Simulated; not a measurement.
# SiC: interstitial O, part 2 of 3

Aim: put interstitial O into a supercell of SiC, relax it, and see where its spin, its levels and any extra charge sit.

DFT PBE, scalar-relativistic, plane waves, PAW. Earlier steps stand in the parts before.

**4. The neutral defect**

File input.yaml:

```yaml
crystal:
  lattice:
    - [0.0, 6.537, 6.537]
    - [6.537, 0.0, 6.537]
    - [6.537, 6.537, 0.0]
  atoms:
    - { symbol: Si, position: [-0.0152687192, 0.054963747, -0.025804346] }
    - { symbol: Si, position: [0.0001179847, 0.0005590101, 0.3311471821] }
    - { symbol: Si, position: [0.0019351445, 0.0013426416, 0.6661368658] }
    - { symbol: Si, position: [0.0010728865, 0.3342048043, -0.0041360909] }
    - { symbol: Si, position: [0.0026502393, 0.3296847972, 0.3315002177] }
    - { symbol: Si, position: [-0.0005296868, 0.3482464931, 0.6525404499] }
    - { symbol: Si, position: [0.0052452941, 0.6467976271, 0.0013729149] }
    - { symbol: Si, position: [-0.0007204719, 0.6634453264, 0.3376830878] }
    - { symbol: Si, position: [0.0007766661, 0.6697925211, 0.6642284661] }
    - { symbol: Si, position: [0.3344146086, -0.0024803895, -0.0026782922] }
    - { symbol: Si, position: [0.3356213537, -0.0030963844, 0.3321952572] }
    - { symbol: Si, position: [0.3303374762, 0.0025317117, 0.666032294] }
    - { symbol: Si, position: [0.3379059666, 0.3258966057, -0.0016345007] }
    - { symbol: Si, position: [0.3359951767, 0.3300384486, 0.3317575054] }
    - { symbol: Si, position: [0.3338385569, 0.3336856585, 0.6644996621] }
    - { symbol: Si, position: [0.3464735645, 0.6477601679, 0.0022566895] }
    - { symbol: Si, position: [0.3341724398, 0.6655917599, 0.332016156] }
    - { symbol: Si, position: [0.3342878506, 0.6649659812, 0.6664982985] }
    - { symbol: Si, position: [0.6716451651, -0.0021430962, -0.0023975396] }
    - { symbol: Si, position: [0.6678434896, 0.0015326549, 0.3311897399] }
    - { symbol: Si, position: [0.6672627718, 0.0012127843, 0.6651613364] }
    - { symbol: Si, position: [0.6673826817, 0.3359583515, -0.0038747296] }
    - { symbol: Si, position: [0.6678792196, 0.3338540449, 0.330940981] }
    - { symbol: Si, position: [0.6684396235, 0.3336768349, 0.664523609] }
    - { symbol: Si, position: [0.6680144088, 0.6678931376, -0.0023143911] }
    - { symbol: Si, position: [0.6689289879, 0.6656373035, 0.3318359815] }
    - { symbol: Si, position: [0.6642495058, 0.6708326075, 0.6647284257] }
    - { symbol: C, position: [0.0835702814, 0.0861048553, 0.0809486799] }
    - { symbol: C, position: [0.0856075051, 0.0801484907, 0.4155707545] }
    - { symbol: C, position: [0.081256933, 0.1096626126, 0.7279912235], spin: 0.2 }
    - { symbol: C, position: [0.0881902066, 0.4024428998, 0.0824818846] }
    - { symbol: C, position: [0.0864175041, 0.4184088495, 0.408867567] }
    - { symbol: C, position: [0.0834958453, 0.4208330921, 0.7454601952] }
    - { symbol: C, position: [0.1034254108, 0.6919926033, 0.1014949084], spin: 0.2 }
    - { symbol: C, position: [0.0839017458, 0.7512618745, 0.4143449083] }
    - { symbol: C, position: [0.0850038356, 0.7480984151, 0.7502429124], spin: 0.2 }
    - { symbol: C, position: [0.421026801, 0.0766329758, 0.0820059588] }
    - { symbol: C, position: [0.4184200283, 0.0805442171, 0.4158103843] }
    - { symbol: C, position: [0.41692169, 0.0836492369, 0.7482300747] }
    - { symbol: C, position: [0.4253180449, 0.4039706005, 0.0827753518] }
    - { symbol: C, position: [0.4178148682, 0.4157408331, 0.4144419963] }
    - { symbol: C, position: [0.4185763826, 0.414773666, 0.7485768887] }
    - { symbol: C, position: [0.4170833004, 0.7473066886, 0.0819699845] }
    - { symbol: C, position: [0.418786347, 0.747267802, 0.4158799411] }
    - { symbol: C, position: [0.4144389902, 0.7497601211, 0.7516048433], spin: 0.2 }
    - { symbol: C, position: [0.7469091222, 0.0894848799, 0.0815731369] }
    - { symbol: C, position: [0.7507159803, 0.0842650053, 0.4149336244] }
    - { symbol: C, position: [0.7519911692, 0.0835386991, 0.7484187347] }
    - { symbol: C, position: [0.7510714451, 0.4180105604, 0.0803100624] }
    - { symbol: C, position: [0.7524727322, 0.4157642985, 0.4144510843] }
    - { symbol: C, position: [0.7495882468, 0.4217975723, 0.7455291928] }
    - { symbol: C, position: [0.7553815776, 0.7473344138, 0.0818805413] }
    - { symbol: C, position: [0.7500562324, 0.7519905269, 0.4145547939] }
    - { symbol: C, position: [0.7503505719, 0.7518534191, 0.7479040893] }
    - { symbol: O, position: [0.0754625216, 0.8580770475, 0.9692725748], spin: 0.2 }
magnetization:
  spin_polarized: true
basis:
  ecutwfc: 420
  fft_grid_basis: typed
kpoints:
  mp_grid: { grid: [2, 2, 2] }
hamiltonian:
  xc: pbe
  pseudopotentials: { kind: paw }
scf:
  occupations: { method: gaussian, width: 0.05 }
output:
  forces: true
  stress: false
  eigenvalues: true
  bader: true
  write_density: true
  volumetric_format: npy
  populations: true
```

The run is started by

```sh
dft run input.yaml --threads 4 --pin off --max-ram 10240MiB --backend cpu --events-out ev --progress --plain --runs-dir out
```

Log:

```text
Warning: RAYON_NUM_THREADS=4 ignored (pool sized by the plan → 4); use --threads N
[... 10 set-up lines as earlier in the session ...]
Crystal: 55 atoms, lattice volume = 558.683 Å³
Basis set: ecut = 420 eV, 10969 PW (Γ), exchange–correlation on 128×128×128 points (8 copies of the dense FFT grid, shifted against one another)
Bands: 167, of which v1, the nominal top of the filled ones, is band 111 counted from 1 (110 counted from 0)
[... 2 set-up lines as earlier in the session ...]
Magnetic group: BNS 1.1 (UNI 1), of the structure as read, at distance tolerance 8.2e-5 Å
k-points: 8
[... 7 set-up lines as earlier in the session ...]
Initial density: superposition of atomic densities (chi_scale 0.1, normalization cell, long waves kept (reshape's long-wave potential 0.47 eV rms))
Starting moments: Σ|m| = 1 μB on 5 of 55 sites
[... 2 set-up lines as earlier in the session ...]
SCF iter   1: F=—  HF=-24569.494881 eV  |F-HF|=—  |Δ(HF+E_count)|=         —  Δρ=7.97e-2 (↑7.89e-2 ↓7.97e-2)  dr2=1.82e2  dr2_m=4.68e-2  M=0.191 μB ∫|m|=0.356 μB  β_m=0.30  ethr=3.10e-3  ⟨swp⟩=6.0  Hψ=12130  notcnv=0  defer=360
preconditioner: auto → Kerker (q_TF=auto, 2.339 Å⁻¹)  [metal: Δε(μ)=0.037 eV  Ē_g=12.952 eV  σ=0.050 eV  W_gap=0.39  n_scr=112 (ndim 8)  ℏωp=23.4 eV  f_vac=0.000  D(μ)=3.55/eV (n_scr^D=14)]
spin=Collinear: Kerker preconditioning applied to the charge; magnetization (m = ρ↑ − ρ↓) channel mixes plain (no charge-response kernel on spin).
SCF iter   2: F=—  HF=-24536.807596 eV  |F-HF|=—  |Δ(HF+E_count)|=    3.27e1  Δρ=4.88e-2 (↑4.81e-2 ↓4.88e-2)  dr2=6.91e1  dr2_m=4.18e-2  M=0.000 μB ∫|m|=0.202 μB  β_m=0.30  ethr=3.10e-3  ⟨swp⟩=3.0  Hψ=5014  notcnv=0  defer=806
preconditioner: auto → Resta (q_TF=auto, 2.339 Å⁻¹)  ε∞=4.4  [insulator: Δε(μ)=0.704 eV  Ē_g=12.639 eV  σ=0.050 eV  W_gap=1.00  n_scr=112 (ndim 8)  ℏωp=23.4 eV  f_vac=0.000  D(μ)=0.00/eV (n_scr^D=0)  ε∞_Penn≈4.4]
spin=Collinear: Resta preconditioning applied to the charge; magnetization (m = ρ↑ − ρ↓) channel mixes plain (no charge-response kernel on spin).
[... 6 lines left out ...]
spin-set hold released at iteration 7 (site moments contracting): the magnetisation degrees of freedom join the quasi-Newton model from the next iteration; the mixer history was flushed
[... 4 lines left out ...]
SCF iter  12: F=—  HF=-24516.246291 eV  |F-HF|=—  |Δ(HF+E_count)|=   3.05e-7  Δρ=2.15e-6 (↑1.58e-6 ↓2.15e-6)  dr2=5.33e-8  dr2_m=3.30e-9  M=0.000 μB ∫|m|=0.000 μB  β_m=0.80  ethr=4.50e-11  ⟨swp⟩=14.0  Hψ=19415  notcnv=0
SCF iter  13: F=—  HF=-24516.246291 eV  |F-HF|=—  |Δ(HF+E_count)|=   1.62e-8  Δρ=5.00e-7 (↑5.00e-7 ↓4.55e-7)  dr2=3.69e-9  dr2_m=4.13e-10  M=0.000 μB ∫|m|=0.000 μB  β_m=0.88  ethr=2.40e-11  ⟨swp⟩=3.4  Hψ=6452  notcnv=0
SCF iter  14: F=-24516.246291 eV  HF=-24516.246291 eV  |F-HF|=9.46e-11  |Δ(HF+E_count)|=   2.81e-9  Δρ=1.49e-7 (↑1.49e-7 ↓1.39e-7)  dr2=4.81e-10  dr2_m=2.13e-11  M=0.000 μB ∫|m|=0.000 μB  ethr=1.66e-12  ⟨swp⟩=2.0  Hψ=4512  notcnv=0
SCF 1 converged in 14 iterations: F = -24516.246291 eV  dr2 = 4.81e-10
WARN: the starting moments were not kept: the SCF closed with an absolute magnetisation of 1.0e-5 μB, where they sum to 1 μB in size (5 sites). That is at most 0.1 of that sum. Measured as dr2_m measures the in/out step, that magnetisation stands 5.4e-12 eV from none, at or under the dr2_threshold of 1.0e-7 eV: it is no larger than a step whose dr2_m would equal this threshold. The system may hold no moment; this SCF shows only that its start led to no more than that. To try another start: raise the starting moments (crystal.atoms[].spin, magnetization.per_species, magnetization.initial_magnetization, or on a non-collinear deck that types none of these the spinor_matrix: blocks that start its atoms; where the total moment is fixed, keep their sum and leave initial_magnetization as it is; typed ones take the place of any that the run laid by itself, positive ones on a crystal's lanthanoids without a Hubbard term where scf.initial_density.shell_occupations: [] is typed) or, if the notice of its spin-set hold's release reads "site moments contracting" or "site moments show no strong build", lengthen the hold (scf.mixing.spin_hold: { on: { confirm: 4 } }). Each may lead to a state that holds a moment. A second SCF, from the converged charge density, with the starting moments and any scf.initial_density.shell_occupations laid on it anew, would have followed, and was not run: the deck does not ask for one (magnetization.retry_lost_moments is false, the default). To let it run, set magnetization.retry_lost_moments: true and run the deck again, where that key's refused combinations let it; where memory then withholds it, that run's warning says so.
SCF converged after 14 iterations
Magnetization: 0.0000 μB (111.0000 up, 111.0000 down)
Absolute magnetization: 0.0000 μB (∫|ρ↑−ρ↓|, with the PAW one-centre terms)
Spin contamination: 0.0000 ħ² per cell (⟨S²⟩ above its minimum at these occupations)
Per-site moments (μB) at R_I (Å): [(5.287174216898295e-8, 0.6569714390520375), (-1.572661314440146e-8, 0.7762327408662312), (5.289605458023422e-8, 0.7782741165067176), (-1.0739229542714367e-8, 0.7545401919978665), (-1.1676398355688535e-8, 0.776160683715253), (3.998565350910503e-8, 0.7429926397085751), (5.226585951305803e-8, 0.7608561682732785), (3.419330078544763e-8, 0.7538543650239853), (3.215424604930856e-8, 0.774046483051025), (-1.948938059008227e-8, 0.775665156414092), (-1.1545902854908874e-8, 0.7772840582931173), (5.6676963816700826e-8, 0.7781815713549737), (-1.5183570307474228e-8, 0.7761263409505215), (-1.1873386111902043e-8, 0.7758546048429049), (-1.5410761454029987e-8, 0.7781496117085156), (5.35010531952245e-8, 0.7591574995279481), (-1.748566655740749e-8, 0.7779571489566621), (6.493904278851559e-8, 0.7761909723086714), (-2.2381186928304783e-8, 0.7759412686310573), (-1.5457604820869573e-8, 0.7763910719328396), (-1.5263854828188443e-8, 0.7764228408987128), (-9.141503575521726e-9, 0.7548711036094322), (-2.838898717383153e-9, 0.7771409795711487), (-1.6442801180907983e-8, 0.7780249502544766), (-2.2868816341090234e-8, 0.7777423530250619), (-1.951066645029092e-8, 0.7780239590302678), (3.106031356554079e-8, 0.7754599022610964), (1.062770063407428e-7, 0.753952332153109), (8.471148689104365e-8, 0.7769598117035722), (-4.640334695603404e-7, 0.7429926397085751), (7.839755334662836e-8, 0.7545401919978665), (5.963170659398422e-8, 0.7595949605796218), (8.604790188204274e-8, 0.7752100714223773), (-3.434856595555253e-7, 0.5776047610474677), (1.08489200573486e-7, 0.7759249399245725), (-5.730686601323321e-7, 0.774046483051025), (-1.5353894227742333e-8, 0.7761263409505215), (8.500154688274501e-8, 0.776743907367601), (9.596943738308824e-8, 0.775665156414092), (7.630732656104857e-8, 0.7548711036094322), (-6.3893257902235596e-9, 0.7779571489566621), (9.013440678926319e-8, 0.777979314274787), (1.1510074657334727e-7, 0.7785932715774964), (6.90707589307613e-8, 0.7772840582931173), (-5.850786183271355e-7, 0.7779775701740532), (1.0058438614499619e-7, 0.7554198682124432), (-7.300986525206512e-10, 0.7763910719328396), (1.0603057846893791e-7, 0.7759412686310573), (-8.977995897508742e-9, 0.7780566954909113), (-4.9853923936642885e-9, 0.7780239590302678), (8.437582970833714e-8, 0.7754599022610964), (1.2863680619602947e-7, 0.778346216326891), (1.103313697129934e-7, 0.7763206273758321), (8.276362198220331e-8, 0.7764228408987128), (-9.287619024337434e-7, 0.5776047610474677)]
Free energy (F): -24516.246291 eV
Harris-Foulkes:  -24516.246291 eV  (|F-HF|=9.46e-11)
Internal energy: -24516.246291 eV  (E = F + TS)
E sigma→0 (E₀):  -24516.246291 eV
Fermi energy:    10.409191 eV
--- Per-component energies (eV) ---
  E_band       = 795.061666
  E_kinetic    = 3864.644681
  E_local      = -3335.435748  (includes V_loc(G=0)·N_el)
  E_nonlocal   = 1453.191289
  E_hartree    = 1077.454795
  E_xc         = -2928.460210
  E_vxc        = -3055.160137  (∫ρ·V_xc dr)
  E_paw        = -16686.907073  (= ΣΔE_a)
  E_vpaw       = -287.091126  (= ΣTr[D̂ρ^β])
  E_aug_tail   = 0.002872  (compensation charges beyond the density's cutoff)
  E_ewald      = -7960.736895
  E_smearing   = -0.000000  (= −TS)
  E_closure    = 0.000000  (closes the sum)
  Σ components = -24516.246291   (vs F -24516.246291, Δ=0.00e0)
--- Forces (eV/Å), atoms counted from 1 ---
  atom   1  Si    -0.00116532    -0.03472775     0.01322133
  atom   2  Si    -0.00028821     0.00013037    -0.00408221
  atom   3  Si    -0.00385425    -0.00012947    -0.00355741
  atom   4  Si     0.00663323    -0.01259873     0.01106340
  atom   5  Si     0.00094641     0.00046142     0.00140108
  atom   6  Si     0.00512141     0.00588381     0.00133877
  atom   7  Si     0.00424642     0.01328566    -0.00663976
  atom   8  Si     0.02086983     0.00467781    -0.00563820
  atom   9  Si    -0.00070690     0.00256730     0.00432812
  atom  10  Si    -0.00336928     0.00389852     0.00007518
  atom  11  Si    -0.00098508     0.00024509    -0.00182610
  atom  12  Si    -0.00129022    -0.00111007    -0.00278305
  atom  13  Si    -0.00103756    -0.00148609     0.00249067
  atom  14  Si     0.00500633    -0.00331551    -0.00465557
  atom  15  Si    -0.00051023    -0.00270873     0.00107474
  atom  16  Si    -0.00379972     0.00053479    -0.01707003
  atom  17  Si     0.00271679     0.00036291     0.00037009
  atom  18  Si    -0.00052232    -0.00476253    -0.00528485
  atom  19  Si    -0.00251269     0.00187232    -0.00272126
  atom  20  Si    -0.00193156    -0.00023084     0.00357955
  atom  21  Si     0.00107531    -0.00113798    -0.00041124
  atom  22  Si     0.00415632     0.00153450     0.00343551
  atom  23  Si     0.00050617    -0.00034213     0.00177853
  atom  24  Si    -0.00052891     0.00033729     0.00224734
  atom  25  Si     0.00357753     0.00152212    -0.00082434
  atom  26  Si     0.00098921    -0.00119615     0.00218145
  atom  27  Si     0.00496558     0.00084873    -0.00172657
  atom  28  C     -0.01907935     0.01032214    -0.01671042
  atom  29  C      0.00138081     0.00331452     0.00077513
  atom  30  C      0.01471607    -0.00086780     0.00514107
  atom  31  C     -0.00562948    -0.00101380    -0.00357496
  atom  32  C     -0.01301381    -0.00581814     0.01252139
  atom  33  C     -0.00172961     0.00017828    -0.00259975
  atom  34  C     -0.02059847    -0.02183111     0.04405626
  atom  35  C      0.00248573    -0.00015178    -0.00335559
  atom  36  C     -0.00371895    -0.00319439     0.00991172
  atom  37  C     -0.00009222     0.00130045    -0.00019580
  atom  38  C      0.00155374    -0.00052530     0.00023327
  atom  39  C     -0.00121954     0.00329537     0.00244898
  atom  40  C      0.00403664    -0.00762683     0.00278676
  atom  41  C      0.00011910     0.00132882    -0.00147847
  atom  42  C      0.00150336     0.00081275     0.00112969
  atom  43  C     -0.00148660     0.00267885     0.01117553
  atom  44  C      0.00196500     0.00014869     0.00216745
  atom  45  C      0.00757976    -0.00094175     0.00138616
  atom  46  C     -0.00256257     0.00562588    -0.00075613
  atom  47  C     -0.00237969     0.00126088     0.00049397
  atom  48  C     -0.00075399    -0.00019546     0.00059628
  atom  49  C     -0.00052598     0.00075972    -0.00129796
  atom  50  C      0.00032611     0.00073041    -0.00163679
  atom  51  C     -0.00180551    -0.00277029    -0.00111495
  atom  52  C      0.00498710    -0.00590846    -0.00419803
  atom  53  C     -0.00254526    -0.00300600     0.00060311
  atom  54  C     -0.00135611    -0.00224314    -0.00098971
  atom  55  O     -0.00046623     0.04992288    -0.04888641
  max |Σ_I F_I| component: 3.01e-6 eV/Å
--- Band table (eV; the first three rows and the last of 16) ---
[... 4 lines left out ...]
--- Löwdin populations: 55 sites ---
  site symbol       q [e]    m [muB]
     0     Si      2.7554     0.0000
     1     Si      2.9358    -0.0000
     2     Si      2.9347     0.0000
     3     Si      2.9396    -0.0000
     4     Si      2.9317    -0.0000
     5     Si      2.9292     0.0000
     6     Si      2.8840     0.0000
     7     Si      2.9478     0.0000
     8     Si      2.9477     0.0000
     9     Si      2.9379    -0.0000
    10     Si      2.9440    -0.0000
    11     Si      2.9369     0.0000
    12     Si      2.9311    -0.0000
    13     Si      2.9309    -0.0000
    14     Si      2.9441    -0.0000
    15     Si      2.9017     0.0000
    16     Si      2.9435    -0.0000
    17     Si      2.9473     0.0000
    18     Si      2.9374    -0.0000
    19     Si      2.9351    -0.0000
    20     Si      2.9429    -0.0000
    21     Si      2.9373    -0.0000
    22     Si      2.9446    -0.0000
    23     Si      2.9445    -0.0000
    24     Si      2.9472    -0.0000
    25     Si      2.9434    -0.0000
    26     Si      2.9490     0.0000
    27      C      5.0080     0.0000
    28      C      4.9778     0.0000
    29      C      4.9807    -0.0000
    30      C      5.0050     0.0000
    31      C      4.9930     0.0000
    32      C      4.9847     0.0000
    33      C      4.5891    -0.0000
    34      C      4.9836     0.0000
    35      C      4.9660    -0.0000
    36      C      4.9770    -0.0000
    37      C      4.9777     0.0000
    38      C      4.9776     0.0000
    39      C      5.0036     0.0000
    40      C      4.9778    -0.0000
    41      C      4.9783     0.0000
    42      C      4.9745     0.0000
    43      C      4.9782     0.0000
    44      C      4.9659    -0.0000
    45      C      5.0096     0.0000
    46      C      4.9804     0.0000
    47      C      4.9766     0.0000
    48      C      4.9817    -0.0000
    49      C      4.9777    -0.0000
    50      C      4.9842     0.0000
    51      C      4.9732     0.0000
    52      C      4.9826     0.0000
    53      C      4.9797     0.0000
    54      O      6.5362    -0.0000
  spilling = 0.009977 (of n_electrons = 222.000000)
--- Bader charges: 55 sites ---
  site symbol  charge [e]  shift [e]    m [muB]
     0     Si      2.9071     0.0141     0.0000
     1     Si      2.7819     0.0148     0.0000
     2     Si      2.7622     0.0151     0.0000
     3     Si      2.7953     0.0152     0.0000
     4     Si      2.7796     0.0149     0.0000
     5     Si      2.8285     0.0158     0.0000
     6     Si      2.8097     0.0165     0.0000
     7     Si      2.8001     0.0157     0.0000
     8     Si      2.7778     0.0157     0.0000
     9     Si      2.7750     0.0149     0.0000
    10     Si      2.7743     0.0149     0.0000
    11     Si      2.7648     0.0151     0.0000
    12     Si      2.7794     0.0149     0.0000
    13     Si      2.7810     0.0149     0.0000
    14     Si      2.7735     0.0150     0.0000
    15     Si      2.8014     0.0158     0.0000
    16     Si      2.7742     0.0150     0.0000
    17     Si      2.7721     0.0150     0.0000
    18     Si      2.7730     0.0150     0.0000
    19     Si      2.7834     0.0148     0.0000
    20     Si      2.7741     0.0150     0.0000
    21     Si      2.8017     0.0151     0.0000
    22     Si      2.7736     0.0150     0.0000
    23     Si      2.7735     0.0150     0.0000
    24     Si      2.7659     0.0150     0.0000
    25     Si      2.7749     0.0150     0.0000
    26     Si      2.7724     0.0154     0.0000
    27      C     -2.8189     0.0150     0.0000
    28      C     -2.7709     0.0150     0.0000
    29      C     -2.7624     0.0159     0.0000
    30      C     -2.8148     0.0156     0.0000
    31      C     -2.7992     0.0163     0.0000
    32      C     -2.7784     0.0152     0.0000
    33      C     -1.5524     0.0067     0.0000
    34      C     -2.7814     0.0149     0.0000
    35      C     -2.7447     0.0157     0.0000
    36      C     -2.7688     0.0150     0.0000
    37      C     -2.7716     0.0150     0.0000
    38      C     -2.7758     0.0150     0.0000
    39      C     -2.8176     0.0156     0.0000
    40      C     -2.7739     0.0150     0.0000
    41      C     -2.7759     0.0150     0.0000
    42      C     -2.7656     0.0150     0.0000
    43      C     -2.7737     0.0150     0.0000
    44      C     -2.7451     0.0153     0.0000
    45      C     -2.8185     0.0150     0.0000
    46      C     -2.7798     0.0149     0.0000
    47      C     -2.7744     0.0150     0.0000
    48      C     -2.7752     0.0148     0.0000
    49      C     -2.7740     0.0150     0.0000
    50      C     -2.7770     0.0152     0.0000
    51      C     -2.7627     0.0151     0.0000
    52      C     -2.7787     0.0149     0.0000
    53      C     -2.7763     0.0149     0.0000
    54      O     -1.4228     0.0077     0.0000
  estimated error of the sums over rays = 7.8e-4 e
```

It took 3.6 min on 4 threads of Arm Neoverse V2, shared host; peak memory 3 GiB.

Density of the defect cell less that of the perfect one in a lattice plane of the grid's cell (edges 9.24 and 9.24 Å, at 0.088 of the third edge), which holds C and O.

Ten even steps from '0' (-0.74 e/Å³) to '9' (6.41 e/Å³):
```
111111111111111110128941
001111111111111111012431
001111110011111111011110
000111100001111111111110
001111100011111111111110
001111110111111111100110
111111111111111111111111
111111110111111111111111
111111110111111111111111
111111110011111100111111
111011111110111111111111
111101111111111111111111
111111111111111111111111
111111111111111111111111
111111111111111111111111
011111111101111111001111
001111111100111121000000
011111111110011121000000
011111111110001111011000
011111111111100110147511
```
Columns run along the first of these edges and rows up along the second, over one cell in 24 and 20 even steps from the bottom left corner. Atoms in the plane (fractional): C at (0.09, 0.08), C at (0.08, 0.42), C at (0.11, 0.73), C at (0.40, 0.08), C at (0.42, 0.41), C at (0.42, 0.75), C at (0.69, 0.10), C at (0.75, 0.41), C at (0.75, 0.75), O at (0.86, 0.97).

(Continued in part 3 of 3.)
